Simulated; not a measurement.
# C₅HClF₆O₂Zn: one molecule under many settings, part 2 of 2

Gaussian basis; the settings change from run to run.

## Step 6: HF/pcseg-2

Set apart from the defaults: charge -1, multiplicity 2, atoms shaken by 0.03 Å.

Input file in.yaml:

```yaml
crystal:
  periodic: [false, false, false]
  atoms:
    - {symbol: F, position_ang: [0.212293, 2.903723, -1.793900]}
    - {symbol: C, position_ang: [-0.582666, 2.461566, -0.833245]}
    - {symbol: F, position_ang: [-0.308613, 3.053685, 0.284818]}
    - {symbol: F, position_ang: [-1.860177, 2.702325, -1.172099]}
    - {symbol: C, position_ang: [-0.341208, 0.849526, -0.721134]}
    - {symbol: C, position_ang: [0.149606, 0.383000, 0.494878]}
    - {symbol: C, position_ang: [0.339635, -0.950703, 0.679707]}
    - {symbol: C, position_ang: [0.833080, -1.436916, 2.040643]}
    - {symbol: F, position_ang: [-0.048467, -2.391083, 2.501029]}
    - {symbol: F, position_ang: [0.957969, -0.449220, 2.929187]}
    - {symbol: F, position_ang: [2.023135, -2.076476, 1.897365]}
    - {symbol: O, position_ang: [0.175390, -1.905277, -0.162979]}
    - {symbol: Zn, position_ang: [-0.417924, -1.697817, -2.004947]}
    - {symbol: Cl, position_ang: [-0.693244, -2.961815, -3.656071]}
    - {symbol: O, position_ang: [-0.615598, 0.340783, -1.741036]}
    - {symbol: H, position_ang: [0.273091, 1.088634, 1.297048]}
basis:
  gaussian: {orbitals: pcseg-2}
total_charge: -1
magnetization: {spin_polarized: true, initial_magnetization: 1}
hamiltonian: {xc: {name: HF}}
```

Launch:

```bash
$ dft run in.yaml --threads 11 --pin off --events-out ev --progress --plain --max-ram 120832MiB --backend cuda --devices 0, --max-vram 75GiB
```

Log:

```text
Functional definition: HF
  name "HF"
  cite "Fock, Z. Phys. 61, 126 (1930) doi:10.1007/BF01340294"
  parent pbe
  exchange = exact_x
  correlation = 0
3674 factors; their error is unknown
mean field evaluation 1: about -86359.6327 eV, gradient 4.9e1 eV
mean field evaluation 2: about -86366.8514 eV, gradient 2.8e1 eV
mean field evaluation 4: about -86369.5166 eV, gradient 2.9e0 eV
mean field evaluation 8: about -86369.6137 eV, gradient 1.7e-1 eV
mean field evaluation 16: about -86371.4010 eV, gradient 7.6e-5 eV
mean field -86371.40100189 eV, -3174.0904421811 hartree, gradient 2.4e-5 eV, S^2 0.888716; 0 other end points of the search recorded, 0 dependent functions left out
reference -86371.40100189 eV, -3174.0904421811 hartree; 75, 74 occupied and 419, 420 virtual orbitals, 3674 factors
Total energy: -86371.40100189 eV, -3174.0904421811 hartree
```

It took 3.2 s on 1 × H100 with 11 threads of AMD EPYC 7R13, shared host.

⟨S²⟩ 0.889. The spin excess of 0.14 shows a contaminated determinant.

## Step 7: r2SCAN/def2-mTZVPP

This run has D3(BJ) with three-body dispersion, high accuracy.

Input file in.yaml:

```yaml
crystal:
  periodic: [false, false, false]
  atoms:
    - {symbol: F, position_ang: [0.191662, 2.940526, -1.788736]}
    - {symbol: C, position_ang: [-0.577096, 2.435065, -0.828901]}
    - {symbol: F, position_ang: [-0.296870, 3.071238, 0.306715]}
    - {symbol: F, position_ang: [-1.848650, 2.674101, -1.135922]}
    - {symbol: C, position_ang: [-0.345285, 0.917423, -0.722203]}
    - {symbol: C, position_ang: [0.101727, 0.389959, 0.484432]}
    - {symbol: C, position_ang: [0.332308, -0.970819, 0.655377]}
    - {symbol: C, position_ang: [0.825947, -1.474370, 2.023231]}
    - {symbol: F, position_ang: [-0.046727, -2.344572, 2.522516]}
    - {symbol: F, position_ang: [0.976893, -0.485930, 2.902426]}
    - {symbol: F, position_ang: [1.997955, -2.085805, 1.880550]}
    - {symbol: O, position_ang: [0.189210, -1.893172, -0.185391]}
    - {symbol: Zn, position_ang: [-0.419104, -1.616846, -2.010255]}
    - {symbol: Cl, position_ang: [-0.756785, -2.918682, -3.627758]}
    - {symbol: O, position_ang: [-0.599990, 0.305216, -1.789203]}
    - {symbol: H, position_ang: [0.274826, 1.056648, 1.313112]}
basis:
  gaussian: {orbitals: def2-mTZVPP}
hamiltonian: {xc: {name: r2SCAN}, dispersion: d3bjatm}
accuracy: high
```

The command is unchanged.

Log:

```text
Functional definition: r2SCAN
  name "r2SCAN"
  cite "Furness, Kaplan, Ning, Perdew & Sun, J. Phys. Chem. Lett. 11, 8208 (2020) doi:10.1021/acs.jpclett.0c02405"
  cite "Furness, Kaplan, Ning, Perdew & Sun, J. Phys. Chem. Lett. 11, 9248 (2020) doi:10.1021/acs.jpclett.0c03077"
  parent r2scan
  parameter k0 = 0.174
  parameter k1 = 0.065
  parameter a1 = 4.9479
  exchange = r2scan_x(k0 = k0, k1 = k1, a1 = a1)
  correlation = r2scan_c
7156 factors; integrals over basis functions are off by at most 3.8e-7 eV
mean field evaluation 1: about -86526.3406 eV, gradient 9.6e1 eV
mean field evaluation 2: about -86500.8094 eV, gradient 1.7e2 eV
mean field evaluation 4: about -86539.6167 eV, gradient 1.4e1 eV
mean field evaluation 8: about -86539.9703 eV, gradient 4.5e-1 eV
mean field evaluation 16: about -86539.9706 eV, gradient 3.8e-4 eV
mean field -86539.97055568 eV, -3180.2852590223 hartree, gradient 4.5e-8 eV, S^2 0.000000; 0 other end points of the search recorded, 0 dependent functions left out
reference -86539.97055662 eV, -3180.2852590570 hartree; 74, 74 occupied and 278, 278 virtual orbitals, 7156 factors
Total energy: -86540.11161140 eV, -3180.2904427245 hartree
```

Run time: 5.5 s. Hardware: 1 × H100 with 11 threads of AMD EPYC 7R13, shared host; peak host memory 1.9 GiB.

## Step 8: wPBEh/aug-pcseg-2

Edit in.yaml of step 7 so:

```diff
@@ -20,4 +20,4 @@
 basis:
-  gaussian: {orbitals: def2-mTZVPP}
-hamiltonian: {xc: {name: r2SCAN}, dispersion: d3bjatm}
-accuracy: high
+  gaussian: {orbitals: aug-pcseg-2}
+hamiltonian: {xc: {name: wPBEh}}
+output: {forces: true}
```

Launched as before.

Log (excerpt; [...] marks lines left out):

```text
Functional definition: wPBEh
  name "wPBEh"
  cite "Heyd, Scuseria & Ernzerhof, J. Chem. Phys. 118, 8207 (2003) doi:10.1063/1.1564060"
  cite "Krukau, Vydrov, Izmaylov & Scuseria, J. Chem. Phys. 125, 224106 (2006) doi:10.1063/1.2404663"
  cite "Heyd & Scuseria, J. Chem. Phys. 120, 7274 (2004) doi:10.1063/1.1668634"
  cite "Ernzerhof & Perdew, J. Chem. Phys. 109, 3313 (1998) doi:10.1063/1.476928"
  cite "Perdew, Burke & Ernzerhof, Phys. Rev. Lett. 77, 3865 (1996) doi:10.1103/PhysRevLett.77.3865"
  parent pbe
[...]
3570 factors; their error is unknown
220 factors; integrals over basis functions are off by at most 3.5e-6 eV
[...]
mean field -86520.46201421 eV, -3179.5683333467 hartree, gradient 3.2e-5 eV, S^2 0.000000; 0 other end points of the search recorded, 1 dependent functions left out
[...]
Atom 6 at     0.332308    -0.970819     0.655377 Å, force     0.009587     0.008399     0.023222 eV/Å
Atom 7 at     0.825947    -1.474370     2.023231 Å, force    -0.017444     0.029857    -0.041739 eV/Å
Atom 8 at    -0.046727    -2.344572     2.522516 Å, force    -0.040129    -0.050819     0.035009 eV/Å
Atom 9 at     0.976893    -0.485930     2.902426 Å, force     0.009538     0.041474     0.047683 eV/Å
Atom 10 at     1.997955    -2.085805     1.880550 Å, force     0.062467    -0.037061     0.001957 eV/Å
Atom 11 at     0.189210    -1.893172    -0.185391 Å, force    -0.016993    -0.013139    -0.054656 eV/Å
Atom 12 at    -0.419104    -1.616846    -2.010255 Å, force    -0.005035    -0.021138    -0.025264 eV/Å
Atom 13 at    -0.756785    -2.918682    -3.627758 Å, force     0.006051     0.023496     0.029034 eV/Å
Atom 14 at    -0.599990     0.305216    -1.789203 Å, force    -0.002350    -0.051777    -0.025755 eV/Å
Atom 15 at     0.274826     1.056648     1.313112 Å, force    -0.005327    -0.020469    -0.025468 eV/Å
Dipole moment:     0.092062     0.353089     0.438398 e Å
```

Run time: 4.9 s. Hardware: 1 × H100 with 11 threads of AMD EPYC 7R13, shared host; peak host memory 1.9 GiB.

Largest force 0.074 eV/Å, dipole 2.74 D.

## Step 9: PBEsol/cc-pVDZ

Edit in.yaml of step 8 so:

```diff
@@ -20,4 +20,4 @@
 basis:
-  gaussian: {orbitals: aug-pcseg-2}
-hamiltonian: {xc: {name: wPBEh}}
+  gaussian: {orbitals: cc-pVDZ}
+hamiltonian: {xc: {name: PBEsol}}
 output: {forces: true}
```

Launch:

```bash
$ dft run in.yaml --threads 11 --pin off --events-out ev --progress --plain --max-ram 120832MiB --backend cpu
```

Log (excerpt; [...] marks lines left out):

```text
Functional definition: PBEsol
  name "PBEsol"
  cite "Perdew et al., Phys. Rev. Lett. 100, 136406 (2008) doi:10.1103/PhysRevLett.100.136406"
  cite "Perdew, Burke & Ernzerhof, Phys. Rev. Lett. 77, 3865 (1996) doi:10.1103/PhysRevLett.77.3865"
  parent pbesol
[...]
2800 factors; their error is unknown
[...]
mean field -86368.69682744 eV, -3173.9910656031 hartree, gradient 2.0e-5 eV, S^2 0.000000; 0 other end points of the search recorded, 0 dependent functions left out
[...]
reference -86368.69687661 eV, -3173.9910674102 hartree; 74, 74 occupied and 174, 174 virtual orbitals, 2800 factors
Total energy: -86368.69687661 eV, -3173.9910674102 hartree
Atom 0 at     0.191662     2.940526    -1.788736 Å, force     0.426532     0.241481    -0.562087 eV/Å
Atom 1 at    -0.577096     2.435065    -0.828901 Å, force     0.081824    -0.548302     0.034657 eV/Å
[...]
Atom 6 at     0.332308    -0.970819     0.655377 Å, force     0.233931     0.461518     0.930276 eV/Å
Atom 7 at     0.825947    -1.474370     2.023231 Å, force    -0.178324     0.177182    -0.494755 eV/Å
Atom 8 at    -0.046727    -2.344572     2.522516 Å, force    -0.499962    -0.502536     0.235376 eV/Å
Atom 9 at     0.976893    -0.485930     2.902426 Å, force     0.065045     0.660725     0.475277 eV/Å
Atom 10 at     1.997955    -2.085805     1.880550 Å, force     0.643484    -0.357571    -0.124728 eV/Å
Atom 11 at     0.189210    -1.893172    -0.185391 Å, force    -0.162446    -1.126297    -0.983202 eV/Å
Atom 12 at    -0.419104    -1.616846    -2.010255 Å, force     0.000358    -0.000110     0.000891 eV/Å
Atom 13 at    -0.756785    -2.918682    -3.627758 Å, force     0.024527     0.094698     0.117532 eV/Å
Atom 14 at    -0.599990     0.305216    -1.789203 Å, force    -0.313675    -0.703020    -1.290961 eV/Å
Atom 15 at     0.274826     1.056648     1.313112 Å, force     0.119261     0.458787     0.570154 eV/Å
Dipole moment:     0.095234     0.365446     0.453787 e Å
```

Wall time 2.1 s (11 threads of AMD EPYC 7R13, shared host).

Largest force 1.504 eV/Å, dipole 2.84 D.

## Step 10: revPBE/def2-SVP

Set apart from the defaults: high accuracy.

Edit in.yaml of step 9 so:

```diff
@@ -20,4 +20,5 @@
 basis:
-  gaussian: {orbitals: cc-pVDZ}
-hamiltonian: {xc: {name: PBEsol}}
+  gaussian: {orbitals: def2-SVP}
+hamiltonian: {xc: {name: revPBE}}
+accuracy: high
 output: {forces: true}
```

The command is unchanged.

Log (excerpt; [...] marks lines left out):

```text
Functional definition: revPBE
  name "revPBE"
  cite "Zhang & Yang, Phys. Rev. Lett. 80, 890 (1998) doi:10.1103/PhysRevLett.80.890"
  cite "Perdew, Burke & Ernzerhof, Phys. Rev. Lett. 77, 3865 (1996) doi:10.1103/PhysRevLett.77.3865"
[...]
5310 factors; integrals over basis functions are off by at most 1.0e-7 eV
[...]
mean field -86497.32008308 eV, -3178.7178830639 hartree, gradient 8.9e-8 eV, S^2 0.000000; 0 other end points of the search recorded, 0 dependent functions left out
[...]
reference -86497.32008913 eV, -3178.7178832863 hartree; 74, 74 occupied and 162, 162 virtual orbitals, 5310 factors
Total energy: -86497.32008913 eV, -3178.7178832863 hartree
Atom 0 at     0.191662     2.940526    -1.788736 Å, force     0.678742     0.399427    -0.841846 eV/Å
Atom 1 at    -0.577096     2.435065    -0.828901 Å, force     0.068195    -0.405250     0.051683 eV/Å
[...]
Atom 6 at     0.332308    -0.970819     0.655377 Å, force     0.233608     0.163092     0.803131 eV/Å
Atom 7 at     0.825947    -1.474370     2.023231 Å, force    -0.133344     0.157054    -0.358660 eV/Å
Atom 8 at    -0.046727    -2.344572     2.522516 Å, force    -0.778878    -0.753222     0.397661 eV/Å
Atom 9 at     0.976893    -0.485930     2.902426 Å, force     0.129176     0.895819     0.773079 eV/Å
Atom 10 at     1.997955    -2.085805     1.880550 Å, force     1.013441    -0.525826    -0.165962 eV/Å
Atom 11 at     0.189210    -1.893172    -0.185391 Å, force    -0.066640    -1.147596    -0.685827 eV/Å
Atom 12 at    -0.419104    -1.616846    -2.010255 Å, force    -0.026744    -0.104747    -0.129104 eV/Å
Atom 13 at    -0.756785    -2.918682    -3.627758 Å, force    -0.078693    -0.303140    -0.376852 eV/Å
Atom 14 at    -0.599990     0.305216    -1.789203 Å, force    -0.335917    -0.395910    -1.232967 eV/Å
Atom 15 at     0.274826     1.056648     1.313112 Å, force     0.098674     0.379812     0.472040 eV/Å
Dipole moment:     0.086483     0.331578     0.411647 e Å
```

Wall time 7 s (11 threads of AMD EPYC 7R13, shared host).

Largest force 1.339 eV/Å, dipole 2.57 D.

## Step 11: All runs side by side

```csv
level,charge,multiplicity,geometry,functions,energy (eV),time
B3LYP/cc-pVDZ,0,1,relaxed,248,-86546.545,2.5 s
PBE0/def2-SVPD,0,1,relaxed,353,-86477.838,2.2 s
wB97/6-31G,0,1,relaxed,161,-86524.640,14 s
r2SCAN0/aug-cc-pVDZ,0,1,relaxed,394,-86529.809,9.5 s
HF/pcseg-2,-1,2,shaken,494,-86371.401,3.2 s
r2SCAN/def2-mTZVPP,0,1,relaxed,352,-86540.112,5.5 s
wPBEh/aug-pcseg-2,0,1,relaxed,752,-86520.462,4.9 s
PBEsol/cc-pVDZ,0,1,relaxed,248,-86368.697,2.1 s
revPBE/def2-SVP,0,1,relaxed,236,-86497.320,7 s
```

## Step 12: Results

The summary covers parts 1 to 2.

| quantity | value |
| --- | --- |
| runs | 9 |
| quickest | PBEsol/cc-pVDZ, 2.1 s |
| slowest | wB97/6-31G, 14 s |
| spread of total energies, same state and geometry | 177.8 eV |
| dipole, same state and geometry | 2.57 to 3.60 D |

wB97/6-31G took 6 times as long as PBEsol/cc-pVDZ. The jobs differ in tasks and options as well as level. Total energies at one charge and spin differ by 178 eV between levels, so only differences within one level mean anything. At the PBE0-D4/def2-TZVP geometry and in the same state, runs without warnings or point charges leave forces up to 2.62 eV/Å (wB97/6-31G). At that geometry and state the dipole changes by 40 % between the lowest and highest value.
